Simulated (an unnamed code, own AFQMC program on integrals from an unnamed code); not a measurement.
**MoHClOF₃ (doublet): AFQMC on the coupled-cluster ladder as a fragment species, def2-SVP**

Aim: compute MoHClOF₃ (doublet) with auxiliary-field quantum Monte Carlo on the same integrals as coupled cluster, and set the energies side by side.

Computed with the unnamed code, Gaussian basis, and an in-house AFQMC program on its integrals; all values are calculated. Level: def2-SVP, frozen cores.

Plan: PBE (unrestricted); CCSD(T) on UHF; r2SCAN (unrestricted); PBE0 (unrestricted); B3LYP (unrestricted); CCSD(T) on UHF; wB97M-V (unrestricted); B2PLYP (unrestricted); MP2 on UHF; PBE (unrestricted); r2SCAN (unrestricted); PBE0 (unrestricted); B3LYP (unrestricted); wB97M-V (unrestricted); B2PLYP (unrestricted); Phaseless AFQMC, CISD trial on UHF.

19 further runs of the same task are left out: 4 that didn't finish, 15 set aside as unsound or not needed. Runs told in other sessions of the task aren't counted.

### 1 The geometry

The geometry is a PBE0/def2-SVP stationary point (not a proven minimum). No spin-orbit coupling is included. Elements past krypton take def2 core potentials.

7 atoms, charge 0, spin multiplicity 2.

Atoms are counted from 1 here; the program's logs count them from 0.

Bond lengths: O1–Mo2 1.831 Å, O1–H7 0.974 Å, Mo2–F3 1.810 Å, Mo2–F4 1.811 Å, Mo2–F5 1.860 Å, Mo2–Cl6 2.322 Å. Angles: Mo2–O1–H7 114.1°, O1–Mo2–F3 113.3°, O1–Mo2–F4 113.4°, O1–Mo2–F5 90.5°, O1–Mo2–Cl6 88.5°, F3–Mo2–F4 133.3°, F3–Mo2–F5 89.5°, F3–Mo2–Cl6 91.0°, F4–Mo2–F5 89.4°, F4–Mo2–Cl6 90.9°, F5–Mo2–Cl6 179.0°.

### 2 PBE (unrestricted)

in.yaml reads:

```yaml
crystal:
  periodic: [false, false, false]
  atoms:
    - {symbol: O, position_ang: [-0.492609, -1.343179, 0.533866]}
    - {symbol: Mo, position_ang: [-0.406065, 0.116394, -0.567732]}
    - {symbol: F, position_ang: [-1.532095, 0.013073, -1.981577]}
    - {symbol: F, position_ang: [0.770763, 1.372934, -0.006008]}
    - {symbol: F, position_ang: [-1.742997, 0.958206, 0.413108]}
    - {symbol: Cl, position_ang: [1.263102, -0.964274, -1.766563]}
    - {symbol: H, position_ang: [0.129301, -2.055553, 0.299006]}
basis:
  gaussian: {orbitals: def2-SVP}
magnetization: {spin_polarized: true, initial_magnetization: 1}
hamiltonian: {xc: {name: PBE}}
output: {orbitals: {seedname: orbitals}}
```

Run with:

```bash
> dft run in.yaml --threads 1 --pin off --events-out ev --progress --plain --max-ram 8192MiB --backend cpu
```

The program printed:

```text
Functional definition: PBE
  name "PBE"
  cite "Perdew, Burke & Ernzerhof, Phys. Rev. Lett. 77, 3865 (1996) doi:10.1103/PhysRevLett.77.3865"
  parent pbe
  parameter kappa = 0.804
  parameter beta = 0.06672455060314922
  exchange = pbe_x(kappa = kappa, mu = beta*pi^2/3)
  correlation = pbe_c(beta = beta)
1143 factors; their error is unknown
mean field evaluation 1: about -24561.9589 eV, gradient 5.5e1 eV
mean field evaluation 2: about -24312.8949 eV, gradient 2.2e2 eV
mean field evaluation 4: about -24569.1955 eV, gradient 3.0e1 eV
mean field evaluation 8: about -24572.2658 eV, gradient 2.0e-1 eV
mean field evaluation 16: about -24572.2094 eV, gradient 1.4e-3 eV
mean field evaluation 32: about -24572.0830 eV, gradient 8.4e-1 eV
mean field -24572.20942694 eV, -903.0120407981 hartree, gradient 1.5e-5 eV, S^2 0.752881; 4 other end points of the search recorded, 0 dependent functions left out
reference -24572.20949919 eV, -903.0120434535 hartree; 34, 33 occupied and 76, 77 virtual orbitals, 1143 factors
Total energy: -24572.20949919 eV, -903.0120434535 hartree
```

Wall time 11 s (1 thread of AMD EPYC 7R13 (Zen 3), shared host); peak memory 5 GiB.

From the report: ⟨S²⟩ of the determinant 0.753 (pure doublet: 0.75).

### 3 CCSD(T) on UHF

Changes to in.yaml since step 2:

```diff
@@ -13,3 +13,2 @@
 magnetization: {spin_polarized: true, initial_magnetization: 1}
-hamiltonian: {xc: {name: PBE}}
-output: {orbitals: {seedname: orbitals}}
+correlation: {method: ccsd_t, electrons: outside_noble_gas, hamiltonian_folder: ham}
```

Run with:

```bash
> dft run in.yaml --threads 1 --pin off --events-out ev --progress --plain --max-ram 24576MiB --backend cuda --devices 0, --max-vram 18GiB
```

The program printed, cut to the lines that bear on the results:

```text
Functional definition: HF
  name "HF"
  cite "Fock, Z. Phys. 61, 126 (1930) doi:10.1007/BF01340294"
  parent pbe
[...]
1044 factors; integrals over basis functions are off by at most 8.5e-4 eV
[...]
mean field -24502.60049774 eV, -900.4539598329 hartree, gradient 5.5e-6 eV, S^2 0.758151; 17 other end points of the search recorded, 0 dependent functions left out
determinant -24502.60049774 eV, -900.4539598329 hartree, with singles and doubles -24532.31309146 eV, -901.5458775121 hartree
determinant -24502.22942420 eV, -900.4403231319 hartree, with singles and doubles -24531.85786849 eV, -901.5291483765 hartree
determinant -24500.53781728 eV, -900.3781577240 hartree, with singles and doubles -24530.19609769 eV, -901.4680794260 hartree
determinant -24500.28868712 eV, -900.3690023596 hartree, with singles and doubles -24528.82827782 eV, -901.4178129730 hartree
[...]
determinant -24499.25525624 eV, -900.3310244751 hartree, with singles and doubles -24528.00471080 eV, -901.3875474433 hartree
determinant -24499.25190263 eV, -900.3309012324 hartree, with singles and doubles -24527.99288219 eV, -901.3871127497 hartree
determinant -24502.60049774 eV, -900.4539598329 hartree, with singles and doubles -24532.31404555 eV, -901.5459125744 hartree
determinant -24502.22942420 eV, -900.4403231319 hartree, with singles and doubles -24531.85887839 eV, -901.5291854898 hartree
13 core orbitals not correlated: weight in the atoms' cores, before any rotation towards them, 0.975 or more for the frozen orbitals, at most 0.021 for the correlated occupied ones
reference -24502.60049774 eV, -900.4539598329 hartree; 21, 20 occupied and 76, 77 virtual orbitals, 1044 factors
second order -30.01260621 eV of doubles, -0.00000000 eV of singles
cycle   1  -29.71354875 eV  change   -9.4e-7 eV  update   4.3e-6
perturbative correction -1.07006692 eV, -0.0393242341 hartree
Total energy: -24533.38411341 eV, -901.5852368430 hartree
```

Run time: 18 s. Hardware: 1 × NVIDIA H100 80GB HBM3 with 1 thread of AMD EPYC 7R13 (Zen 3), shared host; peak host memory 5 GiB.

From the report: ⟨S²⟩ of the determinant 0.758 (pure doublet: 0.75); correlation -30.7836 eV; T1 0.025; largest double amplitude 0.04.

This run also writes the integrals to the folder ham.

### 4 r2SCAN (unrestricted)

Changes to in.yaml since step 3:

```diff
@@ -13,2 +13,2 @@
 magnetization: {spin_polarized: true, initial_magnetization: 1}
-correlation: {method: ccsd_t, electrons: outside_noble_gas, hamiltonian_folder: ham}
+hamiltonian: {xc: {name: r2SCAN}}
```

Run with:

```bash
> dft run in.yaml --threads 1 --pin off --events-out ev --progress --plain --max-ram 8192MiB --backend cpu
```

The program printed, cut to the lines that bear on the results:

```text
Functional definition: r2SCAN
  name "r2SCAN"
  cite "Furness, Kaplan, Ning, Perdew & Sun, J. Phys. Chem. Lett. 11, 8208 (2020) doi:10.1021/acs.jpclett.0c02405"
  cite "Furness, Kaplan, Ning, Perdew & Sun, J. Phys. Chem. Lett. 11, 9248 (2020) doi:10.1021/acs.jpclett.0c03077"
  parent r2scan
[...]
1143 factors; their error is unknown
[...]
mean field -24582.00663343 eV, -903.3720814959 hartree, gradient 5.8e-6 eV, S^2 0.755112; 3 other end points of the search recorded, 0 dependent functions left out
reference -24582.00667349 eV, -903.3720829683 hartree; 34, 33 occupied and 76, 77 virtual orbitals, 1143 factors
Total energy: -24582.00667349 eV, -903.3720829683 hartree
```

Run time: 19 s. Hardware: 1 thread of AMD EPYC 7R13 (Zen 3), shared host; peak memory 5 GiB.

From the report: ⟨S²⟩ of the determinant 0.755 (pure doublet: 0.75).

### 5 PBE0 (unrestricted)

Changes to in.yaml since step 4:

```diff
@@ -13,2 +13,3 @@
 magnetization: {spin_polarized: true, initial_magnetization: 1}
-hamiltonian: {xc: {name: r2SCAN}}
+hamiltonian: {xc: {name: PBE0}}
+output: {orbitals: {seedname: orbitals}}
```

The command is unchanged.

The program printed, cut to the lines that bear on the results:

```text
Functional definition: PBE0
  name "PBE0"
  cite "Adamo & Barone, J. Chem. Phys. 110, 6158 (1999) doi:10.1063/1.478522"
  cite "Perdew, Burke & Ernzerhof, Phys. Rev. Lett. 77, 3865 (1996) doi:10.1103/PhysRevLett.77.3865"
  parent pbe
[...]
1044 factors; integrals over basis functions are off by at most 8.5e-4 eV
[...]
mean field -24571.11375263 eV, -902.9717755101 hartree, gradient 2.1e-5 eV, S^2 0.753979; 2 other end points of the search recorded, 0 dependent functions left out
reference -24571.11380824 eV, -902.9717775536 hartree; 34, 33 occupied and 76, 77 virtual orbitals, 1044 factors
Total energy: -24571.11380824 eV, -902.9717775536 hartree
```

Wall time 14 s (1 thread of AMD EPYC 7R13 (Zen 3), shared host); peak memory 5 GiB.

From the report: ⟨S²⟩ of the determinant 0.754 (pure doublet: 0.75).

### 6 B3LYP (unrestricted)

Changes to in.yaml since step 5:

```diff
@@ -13,3 +13,2 @@
 magnetization: {spin_polarized: true, initial_magnetization: 1}
-hamiltonian: {xc: {name: PBE0}}
-output: {orbitals: {seedname: orbitals}}
+hamiltonian: {xc: {name: B3LYP}}
```

Launched as before.

The program printed, cut to the lines that bear on the results:

```text
Functional definition: B3LYP
  name "B3LYP"
  cite "Stephens, Devlin, Chabalowski & Frisch, J. Phys. Chem. 98, 11623 (1994) doi:10.1021/j100096a001"
  cite "Becke, Phys. Rev. A 38, 3098 (1988) doi:10.1103/PhysRevA.38.3098"
  cite "Lee, Yang & Parr, Phys. Rev. B 37, 785 (1988) doi:10.1103/PhysRevB.37.785"
  cite "Vosko, Wilk & Nusair, Can. J. Phys. 58, 1200 (1980) doi:10.1139/p80-159"
[...]
1044 factors; integrals over basis functions are off by at most 8.5e-4 eV
[...]
mean field -24586.48727984 eV, -903.5367422146 hartree, gradient 1.1e-5 eV, S^2 0.753154; 2 other end points of the search recorded, 0 dependent functions left out
reference -24586.48759214 eV, -903.5367536911 hartree; 34, 33 occupied and 76, 77 virtual orbitals, 1044 factors
Total energy: -24586.48759214 eV, -903.5367536911 hartree
```

Run time: 14 s. Hardware: 1 thread of AMD EPYC 7R13 (Zen 3), shared host; peak memory 5 GiB.

From the report: ⟨S²⟩ of the determinant 0.753 (pure doublet: 0.75).

### 7 CCSD(T) on UHF

Changes to in.yaml since step 6:

```diff
@@ -11,4 +11,4 @@
 basis:
-  gaussian: {orbitals: def2-SVP}
+  gaussian: {orbitals: def2-TZVPP}
 magnetization: {spin_polarized: true, initial_magnetization: 1}
-hamiltonian: {xc: {name: B3LYP}}
+correlation: {method: ccsd_t, electrons: outside_noble_gas}
```

Run with:

```bash
> dft run in.yaml --threads 1 --pin off --events-out ev --progress --plain --max-ram 24576MiB --backend cuda --devices 0, --max-vram 18GiB
```

The program printed, cut to the lines that bear on the results:

```text
Functional definition: HF
  name "HF"
  cite "Fock, Z. Phys. 61, 126 (1930) doi:10.1007/BF01340294"
  parent pbe
[...]
1555 factors; integrals over basis functions are off by at most 6.2e-4 eV
[...]
mean field -24521.04181356 eV, -901.1316656891 hartree, gradient 2.6e-6 eV, S^2 0.757976; 18 other end points of the search recorded, 0 dependent functions left out
determinant -24521.04181356 eV, -901.1316656891 hartree, with singles and doubles -24559.71040784 eV, -902.5527103185 hartree
determinant -24520.66067967 eV, -901.1176592773 hartree, with singles and doubles -24559.26869071 eV, -902.5364775135 hartree
determinant -24518.96713119 eV, -901.0554225184 hartree, with singles and doubles -24557.59853745 eV, -902.4751005131 hartree
determinant -24518.58430259 eV, -901.0413538269 hartree, with singles and doubles -24556.18499424 eV, -902.4231537582 hartree
[...]
determinant -24517.58606543 eV, -901.0046692878 hartree, with singles and doubles -24555.38931897 eV, -902.3939132316 hartree
determinant -24517.58091262 eV, -901.0044799256 hartree, with singles and doubles -24555.37993516 eV, -902.3935683826 hartree
determinant -24521.04181356 eV, -901.1316656891 hartree, with singles and doubles -24559.68504078 eV, -902.5517780963 hartree
determinant -24520.66067967 eV, -901.1176592773 hartree, with singles and doubles -24559.24383710 eV, -902.5355641602 hartree
13 core orbitals not correlated: weight in the atoms' cores, before any rotation towards them, 0.972 or more for the frozen orbitals, at most 0.024 for the correlated occupied ones
reference -24521.04181356 eV, -901.1316656891 hartree; 21, 20 occupied and 202, 203 virtual orbitals, 1555 factors
second order -39.10746263 eV of doubles, -0.00000000 eV of singles
cycle   1  -38.64323005 eV  change   -2.8e-6 eV  update   5.2e-6
perturbative correction -1.81795569 eV, -0.0668086395 hartree
Total energy: -24561.50299930 eV, -902.6185868397 hartree
```

It took 73 s on 1 × NVIDIA H100 80GB HBM3 with 1 thread of AMD EPYC 7R13 (Zen 3), shared host; peak host memory 5 GiB.

From the report: ⟨S²⟩ of the determinant 0.758 (pure doublet: 0.75); correlation -40.4612 eV; T1 0.025; largest double amplitude 0.04.

### 8 wB97M-V (unrestricted)

Changes to in.yaml since step 7:

```diff
@@ -11,4 +11,5 @@
 basis:
-  gaussian: {orbitals: def2-TZVPP}
+  gaussian: {orbitals: def2-SVP}
 magnetization: {spin_polarized: true, initial_magnetization: 1}
-correlation: {method: ccsd_t, electrons: outside_noble_gas}
+hamiltonian: {xc: {name: wB97M-V}}
+output: {orbitals: {seedname: orbitals}}
```

Run with:

```bash
> dft run in.yaml --threads 1 --pin off --events-out ev --progress --plain --max-ram 8192MiB --backend cpu
```

The program printed, cut to the lines that bear on the results:

```text
Functional definition: wB97M-V
  name "wB97M-V"
  cite "Mardirossian & Head-Gordon, J. Chem. Phys. 144, 214110 (2016) doi:10.1063/1.4952647"
  cite "Becke, J. Chem. Phys. 107, 8554 (1997) doi:10.1063/1.475007"
  cite "Vydrov & Van Voorhis, J. Chem. Phys. 133, 244103 (2010) doi:10.1063/1.3521275"
  # Of w^i u^j: cxij and so on, Table III.
[...]
  gx(w, u) = 1 - cx + cx01*u + cx10*w
  gss(w, u) = css00 + css04*u^4 + css10*w + css20*w^2 + css43*w^4*u^3
  gos(w, u) = cos00 + cos10*w + (cos20 + cos21*u)*w^2 + (cos60 + cos61*u)*w^6
[...]
      + integral(e_c_pw_mod_opposite_spin*gos(b97_w_opposite, b97_u_opposite)) + vv10(b, c)
1044 factors; integrals over basis functions are off by at most 8.5e-4 eV
218 factors; integrals over basis functions are off by at most 9.0e-6 eV
[...]
mean field -24579.51583069 eV, -903.2805461835 hartree, gradient 2.1e-5 eV, S^2 0.753475; 2 other end points of the search recorded, 0 dependent functions left out
reference -24579.51591455 eV, -903.2805492656 hartree; 34, 33 occupied and 76, 77 virtual orbitals, 1044 factors
Total energy: -24579.51591455 eV, -903.2805492656 hartree
```

Run time: 68 s. Hardware: 1 thread of AMD EPYC 7R13 (Zen 3), shared host; peak memory 5 GiB.

From the report: ⟨S²⟩ of the determinant 0.753 (pure doublet: 0.75).

### 9 B2PLYP (unrestricted)

Changes to in.yaml since step 8:

```diff
@@ -13,3 +13,3 @@
 magnetization: {spin_polarized: true, initial_magnetization: 1}
-hamiltonian: {xc: {name: wB97M-V}}
-output: {orbitals: {seedname: orbitals}}
+hamiltonian: {xc: {name: B2PLYP}}
+correlation: {electrons: outside_noble_gas}
```

The command is unchanged.

The program printed, cut to the lines that bear on the results:

```text
Functional definition: B2PLYP
  name "B2PLYP"
  cite "Grimme, J. Chem. Phys. 124, 034108 (2006) doi:10.1063/1.2148954"
  cite "Becke, Phys. Rev. A 38, 3098 (1988) doi:10.1103/PhysRevA.38.3098"
  cite "Lee, Yang & Parr, Phys. Rev. B 37, 785 (1988) doi:10.1103/PhysRevB.37.785"
[...]
1044 factors; integrals over basis functions are off by at most 8.5e-4 eV
[...]
mean field -24558.38373390 eV, -902.5039559506 hartree, gradient 8.2e-6 eV, S^2 0.754997; 2 other end points of the search recorded, 0 dependent functions left out
13 core orbitals not correlated: weight in the atoms' cores, before any rotation towards them, 0.982 or more for the frozen orbitals, at most 0.015 for the correlated occupied ones
reference -24558.38392937 eV, -902.5039631338 hartree; 21, 20 occupied and 76, 77 virtual orbitals, 1044 factors
second order -37.97959416 eV of doubles, -0.00000000 eV of singles
Total energy: -24568.63841979 eV, -902.8808087061 hartree
```

It took 23 s on 1 thread of AMD EPYC 7R13 (Zen 3), shared host; peak memory 5 GiB.

From the report: ⟨S²⟩ of the determinant 0.755 (pure doublet: 0.75).

### 10 MP2 on UHF

Changes to in.yaml since step 9:

```diff
@@ -11,5 +11,4 @@
 basis:
-  gaussian: {orbitals: def2-SVP}
+  gaussian: {orbitals: "def2-QZVPP.json"}
 magnetization: {spin_polarized: true, initial_magnetization: 1}
-hamiltonian: {xc: {name: B2PLYP}}
-correlation: {electrons: outside_noble_gas}
+correlation: {method: mp2, electrons: outside_noble_gas}
```

Run with:

```bash
> dft run in.yaml --threads 1 --pin off --events-out ev --progress --plain --max-ram 24576MiB --backend cuda --devices 0, --max-vram 18GiB
```

The program printed, cut to the lines that bear on the results:

```text
Functional definition: HF
  name "HF"
  cite "Fock, Z. Phys. 61, 126 (1930) doi:10.1007/BF01340294"
  parent pbe
[...]
2576 factors; integrals over basis functions are off by at most 9.3e-4 eV
[...]
mean field -24522.03724026 eV, -901.1682469458 hartree, gradient 2.2e-6 eV, S^2 0.758092; 8 other end points of the search recorded, 0 dependent functions left out
13 core orbitals not correlated: weight in the atoms' cores, before any rotation towards them, 0.971 or more for the frozen orbitals, at most 0.024 for the correlated occupied ones
reference -24522.03724026 eV, -901.1682469458 hartree; 21, 20 occupied and 375, 376 virtual orbitals, 2576 factors
second order -42.44752656 eV of doubles, -0.00000000 eV of singles
Total energy: -24564.48476683 eV, -902.7281647751 hartree
```

Run time: 20 s. Hardware: 1 × NVIDIA H100 80GB HBM3 with 1 thread of AMD EPYC 7R13 (Zen 3), shared host; peak host memory 5 GiB.

From the report: ⟨S²⟩ of the determinant 0.758 (pure doublet: 0.75).

### 11 PBE (unrestricted)

Changes to in.yaml since step 10:

```diff
@@ -11,4 +11,5 @@
 basis:
-  gaussian: {orbitals: "def2-QZVPP.json"}
+  gaussian: {orbitals: def2-TZVP}
 magnetization: {spin_polarized: true, initial_magnetization: 1}
-correlation: {method: mp2, electrons: outside_noble_gas}
+hamiltonian: {xc: {name: PBE}}
+output: {orbitals: {seedname: orbitals}}
```

Same command.

The program printed:

```text
Functional definition: PBE
  name "PBE"
  cite "Perdew, Burke & Ernzerhof, Phys. Rev. Lett. 77, 3865 (1996) doi:10.1103/PhysRevLett.77.3865"
  parent pbe
  parameter kappa = 0.804
  parameter beta = 0.06672455060314922
  exchange = pbe_x(kappa = kappa, mu = beta*pi^2/3)
  correlation = pbe_c(beta = beta)
1227 factors; their error is unknown
mean field evaluation 1: about -24577.1817 eV, gradient 6.4e1 eV
mean field evaluation 2: about -24305.3911 eV, gradient 2.5e2 eV
mean field evaluation 4: about -24584.3097 eV, gradient 4.0e1 eV
mean field evaluation 8: about -24589.6177 eV, gradient 3.2e-1 eV
mean field evaluation 16: about -24589.6066 eV, gradient 3.4e-3 eV
mean field evaluation 32: about -24589.2589 eV, gradient 5.0e0 eV
mean field -24589.60664171 eV, -903.6513766487 hartree, gradient 2.1e-5 eV, S^2 0.753003; 4 other end points of the search recorded, 0 dependent functions left out
reference -24589.60670820 eV, -903.6513790921 hartree; 34, 33 occupied and 173, 174 virtual orbitals, 1227 factors
Total energy: -24589.60670820 eV, -903.6513790921 hartree
```

Wall time 4.8 s (1 × NVIDIA H100 80GB HBM3 with 1 thread of AMD EPYC 7R13 (Zen 3), shared host); peak host memory 5 GiB.

From the report: ⟨S²⟩ of the determinant 0.753 (pure doublet: 0.75).

### 12 r2SCAN (unrestricted)

Changes to in.yaml since step 11:

```diff
@@ -13,3 +13,2 @@
 magnetization: {spin_polarized: true, initial_magnetization: 1}
-hamiltonian: {xc: {name: PBE}}
-output: {orbitals: {seedname: orbitals}}
+hamiltonian: {xc: {name: r2SCAN}}
```

Same command.

The program printed, cut to the lines that bear on the results:

```text
Functional definition: r2SCAN
  name "r2SCAN"
  cite "Furness, Kaplan, Ning, Perdew & Sun, J. Phys. Chem. Lett. 11, 8208 (2020) doi:10.1021/acs.jpclett.0c02405"
  cite "Furness, Kaplan, Ning, Perdew & Sun, J. Phys. Chem. Lett. 11, 9248 (2020) doi:10.1021/acs.jpclett.0c03077"
  parent r2scan
[...]
1227 factors; their error is unknown
[...]
mean field -24599.53380909 eV, -904.0161933213 hartree, gradient 8.7e-6 eV, S^2 0.755174; 3 other end points of the search recorded, 0 dependent functions left out
reference -24599.53383037 eV, -904.0161941032 hartree; 34, 33 occupied and 173, 174 virtual orbitals, 1227 factors
Total energy: -24599.53383037 eV, -904.0161941032 hartree
```

It took 6.5 s on 1 × NVIDIA H100 80GB HBM3 with 1 thread of AMD EPYC 7R13 (Zen 3), shared host; peak host memory 5 GiB.

From the report: ⟨S²⟩ of the determinant 0.755 (pure doublet: 0.75).

### 13 PBE0 (unrestricted)

Changes to in.yaml since step 12:

```diff
@@ -13,2 +13,3 @@
 magnetization: {spin_polarized: true, initial_magnetization: 1}
-hamiltonian: {xc: {name: r2SCAN}}
+hamiltonian: {xc: {name: PBE0}}
+output: {orbitals: {seedname: orbitals}}
```

Same command.

The program printed:

```text
Functional definition: PBE0
  name "PBE0"
  cite "Adamo & Barone, J. Chem. Phys. 110, 6158 (1999) doi:10.1063/1.478522"
  cite "Perdew, Burke & Ernzerhof, Phys. Rev. Lett. 77, 3865 (1996) doi:10.1103/PhysRevLett.77.3865"
  parent pbe
  parameter a = 0.25
  parameter kappa = 0.804
  parameter beta = 0.06672455060314922
  exchange = (1 - a)*pbe_x(kappa = kappa, mu = beta*pi^2/3) + a*exact_x
  correlation = pbe_c(beta = beta)
1309 factors; their error is unknown
mean field evaluation 1: about -24577.1560 eV, gradient 6.0e1 eV
mean field evaluation 2: about -24431.1297 eV, gradient 2.2e2 eV
mean field evaluation 4: about -24587.3024 eV, gradient 1.9e1 eV
mean field evaluation 8: about -24588.3693 eV, gradient 1.5e-1 eV
mean field evaluation 16: about -24588.5144 eV, gradient 1.2e-3 eV
mean field evaluation 32: about -24588.5144 eV, gradient 1.1e-5 eV
mean field -24588.51439337 eV, -903.6112372628 hartree, gradient 1.1e-5 eV, S^2 0.754044; 2 other end points of the search recorded, 0 dependent functions left out
reference -24588.51443710 eV, -903.6112388697 hartree; 34, 33 occupied and 173, 174 virtual orbitals, 1309 factors
Total energy: -24588.51443710 eV, -903.6112388697 hartree
```

Wall time 8 s (1 × NVIDIA H100 80GB HBM3 with 1 thread of AMD EPYC 7R13 (Zen 3), shared host); peak host memory 5 GiB.

From the report: ⟨S²⟩ of the determinant 0.754 (pure doublet: 0.75).

(Continued in part 2 of 2.)
